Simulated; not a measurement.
# TeAs: the effect of functional

TeAs:

```
Te As
1.0
     0.00000    2.98732    2.98732
     2.98732    0.00000    2.98732
     2.98732    2.98732    0.00000
Te As
1 1
Direct
  0.50000 0.50000 0.50000
  0.00000 0.00000 0.00000
```

The cell comes from a database or a generator and needn't be the stable form of this composition.

The cell isn't the ideal one: volume scaled by 1.02.

Alike in all runs:

- Program: an electronic-structure code
- Task: single point
- Potentials or basis: built-in PAW
- k mesh: 8 × 8 × 8
- Occupations: fermi-dirac, width 0.05 eV
- Spin: no spin polarisation

| functional | cutoff | pressure (GPa) |
| --- | --- | --- |
| LDA | 420 eV (not typed: the program's choice for these potentials) | ? |
| PBEsol | 420 eV (not typed: the program's choice for these potentials) | -3.9 |
| r2SCAN | 500 eV (not typed: the program's choice for these potentials) | -2.2 |

Task: What does the run with functional LDA give?

Result: Pressure -5.0 GPa.

Caveats: the PAW data sets come from PBE, with cores solved anew for the run's functional, which leaves a small shift of forces and pressure.

Wall times with 2 atoms in the input: LDA single point, 1.6 s; PBEsol single point, 2.3 s; r2SCAN single point, 4.2 s. They ran on 2 threads of AMD EPYC 7R43 (Zen 3). The times give a sense of scale, and aren't a controlled comparison. The hosts were shared, and the program was a development build.
